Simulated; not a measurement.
# Li3Ag (Fm-3m): relaxation of cell and ions

What cell does Li3Ag (Fm-3m) relax to? The task is a relaxation of cell and ions, for Li3Ag (Fm-3m).

Program: an electronic-structure code, driven from Python. Level of theory: DFT LDA, plane waves, PAW. These are calculated values, not measurements.

## (1) Starting point

Symmetry: Fm-3m, No. 225, cubic system. The conventional cell has a = 6.404 Å, b = 6.404 Å, c = 6.404 Å, α = 90.00°, β = 90.00°, γ = 90.00°. Li (site symmetry -43m) is surrounded by 4 Li at 2.77 Å and 4 Ag at 2.77 Å. Around Li (site symmetry m-3m) lie 8 Li at 2.77 Å. Ag (site symmetry m-3m) is surrounded by 8 Li at 2.77 Å.

No structure file is read: the coordinates are typed or built in the script.

## (2) Script

Contents of li3ag.py:

```python
"""Variable-cell relaxation of Li3Ag."""

import json
import logging
import sys

import dft as az
from ase import Atoms
from ase.io import write
from ase.neighborlist import neighbor_list
import numpy as np

logging.basicConfig(stream=sys.stdout, format="%(levelname)s:%(name)s:%(message)s")
log = logging.getLogger("li3ag")
log.setLevel(logging.INFO)

def edges_and_angles(cell):
    cell = np.asarray(cell)
    a, b, c = np.linalg.norm(cell, axis=1)
    cosines = cell[1] @ cell[2] / (b * c), cell[0] @ cell[2] / (a * c), cell[0] @ cell[1] / (a * b)
    return (a, b, c, *np.degrees(np.arccos(cosines)))


def main() -> None:
    system = (
        az.Lattice.fcc(6.4039)
        .space_group(225)
        .atom("Li", (0.25, 0.75, 0.75))
        .atom("Li", (0.5, 0.0, 0.0))
        .atom("Ag", (0.0, 0.0, 0.0))
        .primitive()
    )

    # every cell quantity that the symmetry leaves free
    job = (
        system.calculation()
        .functional("lda")
        .scf(tolerance=1e-07)
        .kpoints(7)  # sampling of the Brillouin zone
        .occupations("cold")
        .relax(force_tolerance=0.05, cell=True)
    )
    out = job.run(threads=1, events_out="li3ag.ndjson")
    with open("li3ag.ndjson") as stream:
        events = [json.loads(line) for line in stream]
    steps = [e["data"] for e in events if e["event"] == "relax_step"]
    summary = out.report
    for s in steps:
        flag = "" if s["accepted"] else "  (rejected)"
        log.info("step %2d  E = %.5f eV  largest force component = %.4f eV/A%s" % (s["step"], s["lagrangian_ev"], s["allowed_force_max_ev_ang"], flag))

    first, last = steps[0], steps[-1]
    symbols = [site.symbol for site in out.lattice.sites]
    log.info(f"energy gained {first['lagrangian_ev'] - last['lagrangian_ev']:.4f} eV in {len(steps) - 1} steps")
    for label, vectors in (("before", first["cell_ang"]), ("after", out.lattice.cell_ang)):
        print(label, "a b c (A) {:.4f} {:.4f} {:.4f}  angles {:.2f} {:.2f} {:.2f}".format(*edges_and_angles(vectors)), f" V = {abs(np.linalg.det(vectors)):.3f} A^3")
    print("final stress xx yy zz (GPa, compression positive):", np.round(np.diag(summary["stress_gpa"]), 3) + 0.0)

    relaxed = Atoms(symbols, positions=[site.position_ang for site in out.lattice.sites], cell=out.lattice.cell_ang, pbc=True)
    write("relaxed.cif", relaxed, format="cif")

    log.info("atom   start x y z (A)              end x y z (A)")
    for symbol, a, b in zip(symbols, first["positions_ang"], last["positions_ang"]):
        print(f"{symbol:3s}", " ".join(f"{v:8.4f}" for v in a), "  ", " ".join(f"{v:8.4f}" for v in b))

    final = Atoms(symbols, positions=last["positions_ang"], cell=out.lattice.cell_ang, pbc=True)
    i, j, d = neighbor_list("ijd", final, 4.5)
    log.info("neighbours within 1.1 times the shortest distance of each atom (A)")
    for atom in range(len(final)):
        near = [m for m in np.argsort(d) if i[m] == atom]
        shell = [m for m in near if d[m] < 1.1 * d[near[0]]]
        print(f"{symbols[atom]}{atom} ({len(shell)}):", ", ".join(f"{symbols[j[m]]} {d[m]:.3f}" for m in shell))

    energy = summary["free_energy_ev"]
    log.info("Li3Ag: {:.6f} eV = {:.6f} Ry = {:.6f} Ha".format(energy, energy / 13.605693, energy / 27.211386))
    log.info("Fermi level {:.4f} eV, {} k-points, {} symmetry operations".format(summary["fermi_energy_ev"], summary["n_kpoints"], summary["n_symmetry_ops"]))


if __name__ == "__main__":
    main()
```

## (3) The input behind the calls

The package turns the script's settings into the engine's input:

```yaml
crystal:
  lattice:
    bravais: fcc
    a: 6.4039
  space_group: 225
  atoms:
    - { symbol: Li, position: [0.25, 0.75, 0.75] }
    - { symbol: Li, position: [0.5, 0.0, 0.0] }
    - { symbol: Ag, position: [0.0, 0.0, 0.0] }
  reduce_to_primitive: true
kpoints:
  mp_grid:
    grid: [7, 7, 7]
hamiltonian:
  xc: lda
scf:
  convergence:
    dr2_threshold: 1.0e-07
  occupations:
    method: cold
relax:
  f_tol: 0.05
  cell: {}
```

## (4) The run

Run with:

```
> python li3ag.py
```

Output:

```text
DeckWarning: basis.ecutwfc = 420 eV, auto-derived from the records' recommended cutoffs: set by Li (normal level)
DeckWarning: relax.cell: scf.convergence.dr2_threshold = 1e-7 eV (the SCF's general default) is looser than the 4e-10 eV advised for a relaxation that steers and ends on the stress (1e-10 eV for each atom of the cell: 4). What an SCF threshold leaves in a stress goes as its square root, and in the free energy as the [...]
INFO:li3ag:step  1  E = -8063.64397 eV  largest force component = 0.0000 eV/A
INFO:li3ag:step  2  E = -8063.68455 eV  largest force component = 0.0000 eV/A
INFO:li3ag:step  3  E = -8063.68460 eV  largest force component = 0.0000 eV/A
INFO:li3ag:step  4  E = -8063.68428 eV  largest force component = 0.0000 eV/A
INFO:li3ag:energy gained 0.0403 eV in 3 steps
before a b c (A) 4.5282 4.5282 4.5282  angles 60.00 60.00 60.00  V = 65.656 A^3
after a b c (A) 4.4055 4.4055 4.4055  angles 60.00 60.00 60.00  V = 60.462 A^3
final stress xx yy zz (GPa, compression positive): [-0.012 -0.012 -0.012]
INFO:li3ag:atom   start x y z (A)              end x y z (A)
Li    1.6010   1.6010   1.6010      1.5576   1.5576   1.5576
Li    4.8029   4.8029   4.8029      4.6728   4.6728   4.6728
Li    3.2020   3.2020   3.2020      3.1152   3.1152   3.1152
Ag    0.0000   0.0000   0.0000     -0.0000  -0.0000   0.0000
INFO:li3ag:neighbours within 1.1 times the shortest distance of each atom (A)
Li0 (8): Li 2.698, Ag 2.698, Ag 2.698, Ag 2.698, Li 2.698, Li 2.698, Li 2.698, Ag 2.698
Li1 (8): Ag 2.698, Li 2.698, Li 2.698, Li 2.698, Ag 2.698, Ag 2.698, Ag 2.698, Li 2.698
Li2 (8): Li 2.698, Li 2.698, Li 2.698, Li 2.698, Li 2.698, Li 2.698, Li 2.698, Li 2.698
Ag3 (8): Li 2.698, Li 2.698, Li 2.698, Li 2.698, Li 2.698, Li 2.698, Li 2.698, Li 2.698
INFO:li3ag:Li3Ag: -8063.684280 eV = -592.669868 Ry = -296.334934 Ha
INFO:li3ag:Fermi level 6.3679 eV, 20 k-points, 48 symmetry operations
```

(Warnings from the package without file and line, shortened.)

Wall time 2.3 s (1 thread of AMD EPYC 9R45 (Zen 5), shared host); peak memory 0.47 GiB.

relaxed.cif, as written:

```cif
data_image0
_chemical_formula_structural       Li3Ag
_chemical_formula_sum              "Li3 Ag1"
_cell_length_a       4.40553763969145
_cell_length_b       4.40553763969145
_cell_length_c       4.40553763969145
_cell_angle_alpha    59.99999999999999
_cell_angle_beta     59.99999999999999
_cell_angle_gamma    59.999999999999986

_space_group_name_H-M_alt    "P 1"
_space_group_IT_number       1

loop_
  _space_group_symop_operation_xyz
  'x, y, z'

loop_
  _atom_site_type_symbol
  _atom_site_label
  _atom_site_symmetry_multiplicity
  _atom_site_fract_x
  _atom_site_fract_y
  _atom_site_fract_z
  _atom_site_occupancy
  Li  Li1       1.0  0.25000000000000006  0.24999999999999997  0.25  1.0000
  Li  Li2       1.0  0.7500000000000003  0.75  0.75  1.0000
  Li  Li3       1.0  0.5000000000000001  0.49999999999999994  0.5  1.0000
  Ag  Ag1       1.0  1.6739369472663078e-34  3.6690044842698956e-34  0.0  1.0000
```

## (5) What the engine kept of the run

The report of the run holds:

```csv
item,value
SCF cycles in all,22
k-points solved,20
plane waves,1243
bands,18
valence electrons,28
free energy (eV),-8063.68428
Fermi level (eV),6.368
"lowest empty less highest filled level on the mesh, by band count (eV)",-4.803
pressure (GPa; positive when compressed),-0.01
```

## (6) The relaxation, step by step

Step by step:

```csv
step,energy from step 1 (eV/cell),largest force component (eV/Å),pressure (GPa),volume (Å³)
1,0.0000,0.0000,-2.31,65.66
2,-0.0406,0.0000,0.11,60.24
3,-0.0406,0.0000,-0.01,60.46
4,-0.0403,0.0000,-0.01,60.46
```

Step 1 is the start.

Lengths and angles in the start's conventional setting:

|  | before | after | change |
| --- | --- | --- | --- |
| a (Å) | 6.404 | 6.230 | -2.7 % |
| b (Å) | 6.404 | 6.230 | -2.7 % |
| c (Å) | 6.404 | 6.230 | -2.7 % |
| volume (Å³/atom) | 16.41 | 15.12 | -7.9 % |
| shortest distance (Å) | 2.773 | 2.698 | -2.7 % |
| space group (0.01 Å) | Fm-3m | Fm-3m | same |

The run keeps the 48 symmetry operations of the start, so it could not have lowered the symmetry.

## (7) Outcome

| quantity | value |
| --- | --- |
| free energy | -8063.6843 eV (-2015.9211 eV/atom) |
| moves of the relaxation | 2 |
| energy gained | 10.2 meV/atom |
| last largest force component | 0.0000 eV/Å |
| relaxed conventional cell | a = 6.230 Å, b = 6.230 Å, c = 6.230 Å, α = 90.00°, β = 90.00°, γ = 90.00° |
| space group at the end | Fm-3m |

In words: Over 2 moves the cell shrank by 7.9 % in volume, and the space group stayed Fm-3m. Caveats:
- Total energies depend on the potentials; only differences at equal settings carry meaning. A total without «per atom» is that of the cell as typed.
- For a metal this k-point mesh is coarse: forces and stresses can move by several per cent on a finer one, and energies by some meV an atom.
- Only differences from the Fermi energy are physical; the zero of the scale is a convention.
- The structure comes from a database of computed cells and needn't be a stable or known phase.
